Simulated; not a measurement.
# YIn (P1) in the unnamed code: convergence with wavefunction cutoff

Aim: find how far wavefunction cutoff must go before the results for YIn settle, at r2SCAN. This setting moves, with any that are tied to it; all else stays.

Everything below comes from runs of the unnamed code. Logs are shortened: lines on timing, memory, paths and dates and some standing lists are left out, and cuts for length are marked.

### 1 The cell of the first run

The typed cell holds 2 atoms: a = 3.810 Å, b = 3.810 Å, c = 3.810 Å, α = 90.00°, β = 90.00°, γ = 90.00°.

The cell isn't the ideal one: atoms moved at random, drawn with an rms of 0.05 Å.

### 2 With wavefunction cutoff 400 eV

input.yaml

```yaml
crystal:
  lattice:
    - [3.81, 0.0, 0.0]
    - [0.0, 3.81, 0.0]
    - [0.0, 0.0, 3.81]
  atoms:
    - { symbol: In, position: [0.0018, 0.002448, -0.018759] }
    - { symbol: "Y", position: [0.498451, 0.504881, 0.490983] }
hamiltonian:
  xc: r2scan
  pseudopotentials: { kind: paw, source: jth }
kpoints:
  mp_grid: { grid: [5, 5, 5] }
scf:
  occupations: { method: cold, width: 0.05 }
output:
  forces: true
  stress: true
  eigenvalues: true
basis:
  ecutwfc: "400 eV"
```

Potentials or basis: JTH PAW.

Command:

```
$ dft run input.yaml --threads 2 --pin off --max-ram 5632MiB --backend cpu --events-out ev --progress --plain --runs-dir out
```

Log:

```text
Warning: basis.ecutwfc = 400 eV is below the records' recommended 9000 eV, and the density's cutoff is lower with it unless basis.ecutrho_ratio is high enough to keep the records' density cutoff: compare with a run at a higher cutoff
Warning: the checks of this In dataset prove no rule for summing its radial tables, as where they were carried onto another mesh than they were made on, and Gregory's rule is taken, under which a leading mesh point left out moves its sums only by what lay on the interval it spanned. That does not make them correct, and they differ from Quantum ESPRESSO's on this file; a re-export a fraction of a mesh step off can move them. hamiltonian.pseudopotentials.radial_quadrature: simpson_from_first_knot sums it by `pw.x`'s rule; on a PAW file no value gives `pw.x`'s numbers. What more to know: hamiltonian.pseudopotentials.radial_quadrature, in the input reference
Warning: the checks of this Y dataset prove no rule for summing its radial tables, as where they were carried onto another mesh than they were made on, and Gregory's rule is taken, under which a leading mesh point left out moves its sums only by what lay on the interval it spanned. That does not make them correct, and they differ from Quantum ESPRESSO's on this file; a re-export a fraction of a mesh step off can move them. hamiltonian.pseudopotentials.radial_quadrature: simpson_from_first_knot sums it by `pw.x`'s rule; on a PAW file no value gives `pw.x`'s numbers. What more to know: hamiltonian.pseudopotentials.radial_quadrature, in the input reference
Warning: RAYON_NUM_THREADS=2 ignored (pool sized by the plan → 2); use --threads N
Engine: dft, aarch64-unknown-linux-gnu
Pseudopotentials: kind: paw
Pseudopotential: In, paw, valence charge 13, recommended cutoff 9000 eV (normal), In.paw
Pseudopotential: Y, paw, valence charge 11, recommended cutoff 900 eV (normal), Y.paw
Functional definition: r2SCAN
  parameter k0 = 0.174
  parameter k1 = 0.065
  parameter a1 = 4.9479
  exchange = r2scan_x(k0 = k0, k1 = k1, a1 = a1)
  correlation = r2scan_c
Crystal: 2 atoms, lattice volume = 55.306 Å³
Basis set: ecut = 400 eV, 1021 PW (Γ), exchange–correlation on 100×100×100 points (64 copies of the dense FFT grid, shifted against one another)
Bands: 16, of which v1, the nominal top of the filled ones, is band 12 counted from 1 (11 counted from 0)
Symmetry: 1 space group operations
Space group: P1 (ITA 1), of the structure as read, at distance tolerance 3.8e-5 Å
k-points: 63 of 125 (time reversal used)
Non-local potential: In, projectors of the file, l = 0: 2, l = 1: 2, l = 2: 2
Non-local potential: Y, projectors of the file, l = 0: 2, l = 1: 2, l = 2: 2
PAW form: soft (Blöchl's): semilocal exchange-correlation on the pseudo side does not see the compensation charge
PAW frozen core: In, regenerated for the run's functional (the file was generated under x = pbe(κ = 0.804, μ = 0.2195149727645171), c = pbe(β = 0.06672455060314922))
PAW frozen core: Y, regenerated for the run's functional (the file was generated under x = pbe(κ = 0.804, μ = 0.2195149727645171), c = pbe(β = 0.06672455060314922))
PAW one-centre angular grid: In, 590 points (default); XC on 160 Gauss nodes
PAW one-centre angular grid: Y, 590 points (default); XC on 160 Gauss nodes
Initial density: superposition of atomic densities (chi_scale 0.1, normalization cell, long waves kept (reshape's long-wave potential 0.00 eV rms))
Initial wavefunctions: pseudopotential atomic-orbital guess
Functional: x = r2scan, c = r2scan; τ floored in thin density (d = 2e-4 eV/Å³)
SCF iter   1: F=—  HF=-9459.848303 eV  |F-HF|=—  |Δ(HF+E_count)|=         —  Δρ=3.43e-2  dr2=8.09e-1  dr2_τ=1.93e-2  ethr=3.10e-3  ⟨swp⟩=6.5  Hψ=6081  notcnv=0
preconditioner: auto → Resta (q_TF=auto, 2.374 Å⁻¹)  ε∞=4.0  [insulator: Δε(μ)=0.221 eV  Ē_g=11.474 eV  σ=0.050 eV  W_gap=0.66  n_scr=18 (ndim 8)  ℏωp=20.0 eV  f_vac=0.000  D(μ)=2.41/eV (n_scr^D=18)  ε∞_Penn≈4.0]
SCF iter   2: F=—  HF=-9459.744817 eV  |F-HF|=—  |Δ(HF+E_count)|=   1.03e-1  S|Δr|=    0.00e0  Δρ=1.43e-2  dr2=1.14e-1  dr2_τ=7.23e-3  ethr=3.10e-3  ⟨swp⟩=2.1  Hψ=2208  notcnv=0
SCF iter   3: F=—  HF=-9459.750779 eV  |F-HF|=—  |Δ(HF+E_count)|=   5.96e-3  S|Δr|=    0.00e0  Δρ=8.56e-3  dr2=2.40e-2  dr2_τ=6.29e-4  ethr=4.75e-4  ⟨swp⟩=2.0  Hψ=1764  notcnv=0
SCF iter   4: F=—  HF=-9459.756546 eV  |F-HF|=—  |Δ(HF+E_count)|=   5.77e-3  S|Δr|=    0.00e0  Δρ=1.29e-3  dr2=9.39e-4  dr2_τ=3.10e-5  ethr=9.99e-5  ⟨swp⟩=3.0  Hψ=1944  notcnv=0
SCF iter   5: F=—  HF=-9459.756805 eV  |F-HF|=—  |Δ(HF+E_count)|=   2.59e-4  S|Δr|=    0.00e0  Δρ=2.50e-4  dr2=3.30e-5  dr2_τ=2.65e-6  ethr=3.91e-6  ⟨swp⟩=2.3  Hψ=1348  notcnv=0
SCF iter   6: F=—  HF=-9459.756831 eV  |F-HF|=—  |Δ(HF+E_count)|=   2.61e-5  S|Δr|=    0.00e0  Δρ=5.43e-5  dr2=2.46e-6  dr2_τ=3.97e-8  ethr=1.38e-7  ⟨swp⟩=2.0  Hψ=1509  notcnv=0
SCF iter   7: F=-9459.756832 eV  HF=-9459.756832 eV  |F-HF|=6.74e-8  |Δ(HF+E_count)|=   1.38e-6  S|Δr|=    0.00e0  Δρ=1.09e-5  dr2=8.16e-8  dr2_τ=1.98e-9  ethr=4.17e-10  ⟨swp⟩=4.9  Hψ=6312  notcnv=0
SCF 1 converged in 7 iterations: F = -9459.756832 eV  dr2 = 8.16e-8
SCF converged after 7 iterations
Stability not checked: this state was not tested for a lower state beside it, because cold or Methfessel-Paxton smearing, or corrected tetrahedra, fill the levels in a way that the test cannot read (fill_not_monotonic; see scf.lower_state_search)
Free energy (F): -9459.756832 eV
Harris-Foulkes:  -9459.756832 eV  (|F-HF|=6.74e-8)
Internal energy: -9459.755232 eV  (E = F + TS)
E sigma→0 (E₀):  -9459.756299 eV
Entropy (-TS):   -0.001601 eV (-0.800 meV/atom)
Fermi energy:    10.441969 eV
Step filling:    the computed levels leave a gap of 0.0018 eV = 0.0 smearing widths at the electron count; against every level under it full and every level over it empty, smearing changes F+E_penalty+E_count by -1.046 meV and its σ→0 estimate by -0.512 meV
--- Per-component energies (eV) ---
  E_band       = -148.170321
  E_kinetic    = 671.907265
  E_local      = -2182.556078  (includes V_loc(G=0)·N_el)
  E_nonlocal   = 805.077422
  E_hartree    = 711.521084
  E_xc         = -399.481301
  E_vxc        = -364.474774  (∫ρ·V_xc dr)
  E_paw        = -7078.862792  (= ΣΔE_a)
  E_vpaw       = -524.873313  (= ΣTr[D̂ρ^β])
  E_aug_tail   = -0.003475  (compensation charges beyond the density's cutoff)
  E_vtau       = 23.712535  (kinetic-family band-sum trace: ∫τ·v_τ [+ j·A + Jᵃ·Aᵃ] dr)
  E_ewald      = -1988.176911
  E_core_change = 0.819553  (= ΣΔE_core)
  E_smearing   = -0.001601  (= −TS)
  E_closure    = -0.000000  (closes the sum)
  Σ components = -9459.756832   (vs F -9459.756832, Δ=0.00e0)
--- Forces (eV/Å), atoms counted from 1 ---
  atom   1  In    -0.03553216     0.02581000     0.10314907
  atom   2  Y      0.03552216    -0.02581200    -0.10314464
  max |Σ_I F_I| component: 1.00e-5 eV/Å
--- Stress (GPa, compression-positive) ---
       -2.118491      -0.002252      -0.009238
       -0.002252      -2.117720       0.006698
       -0.009238       0.006698      -2.130749
  P = ⅓ Tr σ = -2.1223 GPa (-21.223 kbar)
--- Band table (eV; the first three rows and the last of 63) ---
  k-point 0: bands = ["-34.3161", "-13.5552", "-13.5552", "-13.5549", "-4.3091", "-4.3090", "-4.2228", "-4.2225", "-4.2224", "2.2153", "10.2858", "10.2889", "13.4868", "13.4886", "13.4992", "14.0617"]
  k-point 1: bands = ["-34.3122", "-13.6205", "-13.5498", "-13.5498", "-4.3044", "-4.2642", "-4.2310", "-4.2310", "-4.2203", "2.7184", "9.3490", "10.4397", "12.2148", "12.2153", "13.0862", "14.0819"]
  k-point 2: bands = ["-34.3062", "-13.7259", "-13.5420", "-13.5419", "-4.2967", "-4.2446", "-4.2446", "-4.2164", "-4.1913", "4.0500", "6.9582", "10.7227", "11.3552", "11.3557", "14.1155", "14.5599"]
  k-point 62: bands = ["-34.2990", "-13.7070", "-13.5964", "-13.5952", "-4.2796", "-4.2579", "-4.2464", "-4.2333", "-4.1646", "4.6338", "7.8231", "9.7794", "11.4815", "11.5185", "12.7549", "14.8080"]
```

Run time: 6.5 s. Hardware: 2 threads of Arm Neoverse V1, shared host; peak memory 0.38 GiB.

Results:

* Free energy: -9459.7568 eV
* Pressure: -2.1 GPa
* Largest force: 0.112 eV/Å
* Band gap on the k mesh: none (metal or under the smearing width)

### 3 With wavefunction cutoff 500 eV

Edit input.yaml of step 2 so:

```diff
@@ -20,2 +20,2 @@
 basis:
-  ecutwfc: "400 eV"
+  ecutwfc: "500 eV"
```

Potentials or basis: JTH PAW.

Command:

```
$ dft run input.yaml --threads 2 --pin off --max-ram 5632MiB --backend cpu --events-out ev --progress --plain --runs-dir out
```

Run time: 8.5 s. Hardware: 2 threads of Arm Neoverse V1, shared host; peak memory 0.44 GiB.

Results:

| Item | Value |
| --- | --- |
| Free energy | -9459.8281 eV |
| Pressure | -2.2 GPa |
| Largest force | 0.112 eV/Å |
| Band gap on the k mesh | none (metal or under the smearing width) |

### 4 With wavefunction cutoff 600 eV

Edit input.yaml of step 3 so:

```diff
@@ -20,2 +20,2 @@
 basis:
-  ecutwfc: "500 eV"
+  ecutwfc: "600 eV"
```

Command:

```
$ dft run input.yaml --threads 2 --pin off --max-ram 5632MiB --backend cpu --events-out ev --progress --plain --runs-dir out
```

It took 11 s on 2 threads of Arm Neoverse V1, shared host; peak memory 0.48 GiB.

What came out:

- Free energy: -9459.8699 eV
- Pressure: -2.2 GPa
- Largest force: 0.112 eV/Å
- Band gap on the k mesh: none (metal or under the smearing width)

### 5 With wavefunction cutoff 700 eV

Edit input.yaml of step 4 so:

```diff
@@ -20,2 +20,2 @@
 basis:
-  ecutwfc: "600 eV"
+  ecutwfc: "700 eV"
```

Command:

```
$ dft run input.yaml --threads 2 --pin off --max-ram 5632MiB --backend cpu --events-out ev --progress --plain --runs-dir out
```

It took 15 s on 2 threads of Arm Neoverse V1, shared host; peak memory 0.56 GiB.

Results:

```yaml
Free_energy: -9459.8756 eV
Pressure: -2.2 GPa
Largest_force: 0.112 eV/Å
Band_gap_on_the_k_mesh: none (metal or under the smearing width)
```

### 6 With wavefunction cutoff 850 eV

Edit input.yaml of step 5 so:

```diff
@@ -20,2 +20,2 @@
 basis:
-  ecutwfc: "700 eV"
+  ecutwfc: "850 eV"
```

Potentials or basis: JTH PAW.

Command:

```
$ dft run input.yaml --threads 2 --pin off --max-ram 5632MiB --backend cpu --events-out ev --progress --plain --runs-dir out
```

Run time: 20 s. Hardware: 2 threads of Arm Neoverse V1, shared host; peak memory 0.66 GiB.

The run converged. Its results:

| Quantity | Value |
| --- | --- |
| Free energy | -9459.9060 eV |
| Pressure | -2.2 GPa |
| Largest force | 0.112 eV/Å |
| Band gap on the k mesh | none (metal or under the smearing width) |

### 7 With wavefunction cutoff 1000 eV

Edit input.yaml of step 6 so:

```diff
@@ -20,2 +20,2 @@
 basis:
-  ecutwfc: "850 eV"
+  ecutwfc: "1000 eV"
```

Command:

```
$ dft run input.yaml --threads 2 --pin off --max-ram 5632MiB --backend cpu --events-out ev --progress --plain --runs-dir out
```

Run time: 21 s. Hardware: 2 threads of Arm Neoverse V1, shared host; peak memory 0.61 GiB.

It converged, with:

* Free energy: -9459.9132 eV
* Pressure: -2.2 GPa
* Largest force: 0.112 eV/Å
* Band gap on the k mesh: none (metal or under the smearing width)

### 8 With wavefunction cutoff 1200 eV

Edit input.yaml of step 7 so:

```diff
@@ -20,2 +20,2 @@
 basis:
-  ecutwfc: "1000 eV"
+  ecutwfc: "1200 eV"
```

Command:

```
$ dft run input.yaml --threads 2 --pin off --max-ram 5632MiB --backend cpu --events-out ev --progress --plain --runs-dir out
```

Run time: 28 s. Hardware: 2 threads of Arm Neoverse V1, shared host; peak memory 0.77 GiB.

Results (log left out):

```
Free energy            : -9459.9264 eV
Pressure               : -2.2 GPa
Largest force          : 0.112 eV/Å
Band gap on the k mesh : none (metal or under the smearing width)
```

### 9 With wavefunction cutoff 1400 eV

Edit input.yaml of step 8 so:

```diff
@@ -20,2 +20,2 @@
 basis:
-  ecutwfc: "1200 eV"
+  ecutwfc: "1400 eV"
```

Potentials or basis: JTH PAW.

Command:

```
$ dft run input.yaml --threads 2 --pin off --max-ram 5632MiB --backend cpu --events-out ev --progress --plain --runs-dir out
```

Wall time 31 s (2 threads of Arm Neoverse V1, shared host); peak memory 0.89 GiB.

It converged, with:

| Item | Value |
| --- | --- |
| Free energy | -9459.9320 eV |
| Pressure | -2.2 GPa |
| Largest force | 0.112 eV/Å |
| Band gap on the k mesh | none (metal or under the smearing width) |

### 10 With wavefunction cutoff 1700 eV

Edit input.yaml of step 9 so:

```diff
@@ -20,2 +20,2 @@
 basis:
-  ecutwfc: "1400 eV"
+  ecutwfc: "1700 eV"
```

Command:

```
$ dft run input.yaml --threads 2 --pin off --max-ram 5632MiB --backend cpu --events-out ev --progress --plain --runs-dir out
```

Run time: 49 s. Hardware: 2 threads of Arm Neoverse V1, shared host; peak memory 1.2 GiB.

It converged, with:

- Free energy: -9459.9722 eV
- Pressure: -2.2 GPa
- Largest force: 0.112 eV/Å
- Band gap on the k mesh: none (metal or under the smearing width)

### 11 The series at a glance

```
wavefunction cutoff  energy less the tightest run, at zero smearing (meV/atom)  pressure (GPa)  SCF cycles  CPU time (s)  peak memory (GiB)
             400 eV                                                     107.69           -2.12           7            13               0.38
             500 eV                                                      72.05           -2.16           7            17               0.44
             600 eV                                                      51.13           -2.17           7            21               0.48
             700 eV                                                      48.32           -2.17           7            30               0.56
             850 eV                                                      33.09           -2.17           7            39               0.66
            1000 eV                                                      29.48           -2.16           7            42               0.61
            1200 eV                                                      22.90           -2.16           8            55               0.77
            1400 eV                                                      20.08           -2.15           8            60               0.89
            1700 eV                                                       0.00           -2.16           8            97                1.2
```

Against the tightest run, the pressure stays within 0.1 GPa from 400 eV on. Not settled before the last step: the energy (to 1 meV/atom). The tightest run that finished is the yardstick and may itself not be fully converged.

Caveats: the cutoff lies under the one recommended for these potentials.
